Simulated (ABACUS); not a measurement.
## MgGeP2 under changes of volume

One of the cells (22.025 Å³/atom); the others are scaled copies at fixed shape and fractional positions:

```
CELL_PARAMETERS angstrom
-2.87964 2.87964 5.31203
2.87964 -2.87964 5.31203
2.87964 2.87964 -5.31203
ATOMIC_POSITIONS crystal
Ge 0.75000 0.25000 0.50000
Ge 0.00000 0.00000 0.00000
P 0.65544 0.12500 0.03044
P 0.09456 0.62500 0.96956
P 0.37500 0.34456 0.46956
P 0.87500 0.90544 0.53044
Mg 0.25000 0.75000 0.50000
Mg 0.50000 0.50000 0.00000
```

The cell comes from a database or a generator and needn't be the stable form of this composition.

| Property | Result |
| --- | --- |
| Program | ABACUS 3.10.1 |
| Functional | PBE |
| Potentials or basis | PseudoDojo NC SR 0.4.1 PBE standard |
| Cutoff | 1143 eV |
| Density cutoff | 4572 eV |
| Basis | plane waves |
| k mesh | 7 × 7 × 7 |
| Occupations | fermi-dirac, width 0.05 eV |
| Spin | no spin polarisation |

| volume (Å³/atom) | energy over the lowest point (meV/atom) | pressure (GPa) | gap on the mesh (eV) | largest force (eV/Å) |
| --- | --- | --- | --- | --- |
| 20.703 | ? | ? | ? | ? |
| 21.144 | 22.11 | 5.1 | 1.40 | 0.272 |
| 21.584 | 10.39 | 3.4 | 1.44 | 0.215 |
| 22.025 | 3.17 | 1.9 | 1.48 | 0.165 |
| 22.465 | 0.00 | 0.5 | 1.50 | 0.119 |
| 22.906 | 0.47 | -0.8 | 1.50 | 0.078 |
| 23.346 | 4.22 | -1.9 | 1.38 | 0.041 |

**Question.** What does the run at 20.703 Å³/atom give?

**Answer.** Energy over the lowest point 38.82 meV/atom; pressure 7.0 GPa; gap on the mesh 1.36 eV; largest force 0.334 eV/Å.

Worked out: A Birch-Murnaghan fit of order 3 (a polynomial in V^(-2/3)) to the other rows has its minimum at 22.62 Å³/atom with B0 = V·E''(V) = 65 GPa and B' = 4.4 at fixed shape and positions, which overstates the stiffness. It gives 38.87 meV/atom at 20.703 Å³/atom, against the run's 38.82, and -dE/dV = 7.1 GPa, against 7.0. 

Energies are extrapolated to zero smearing.

Caveats: there are fewer bands than atomic start orbitals, so a level may be missed at k points of high symmetry; an odd mesh through Γ misses points on the zone boundary, where band edges often lie. Spin-orbit coupling on Ge is left out.

Time and hardware: 7 timed runs behind this (PBE equation of state; inputs of 8 atoms) took 2.1 to 2.4 min of wall time each (median 2.1 min), on 4 MPI ranks of Intel Xeon 6975P-C (Granite Rapids). Launch command: `OMP_NUM_THREADS=1 mpirun -np 4 abacus > log`. The hosts were shared with other jobs, which can slow a run.
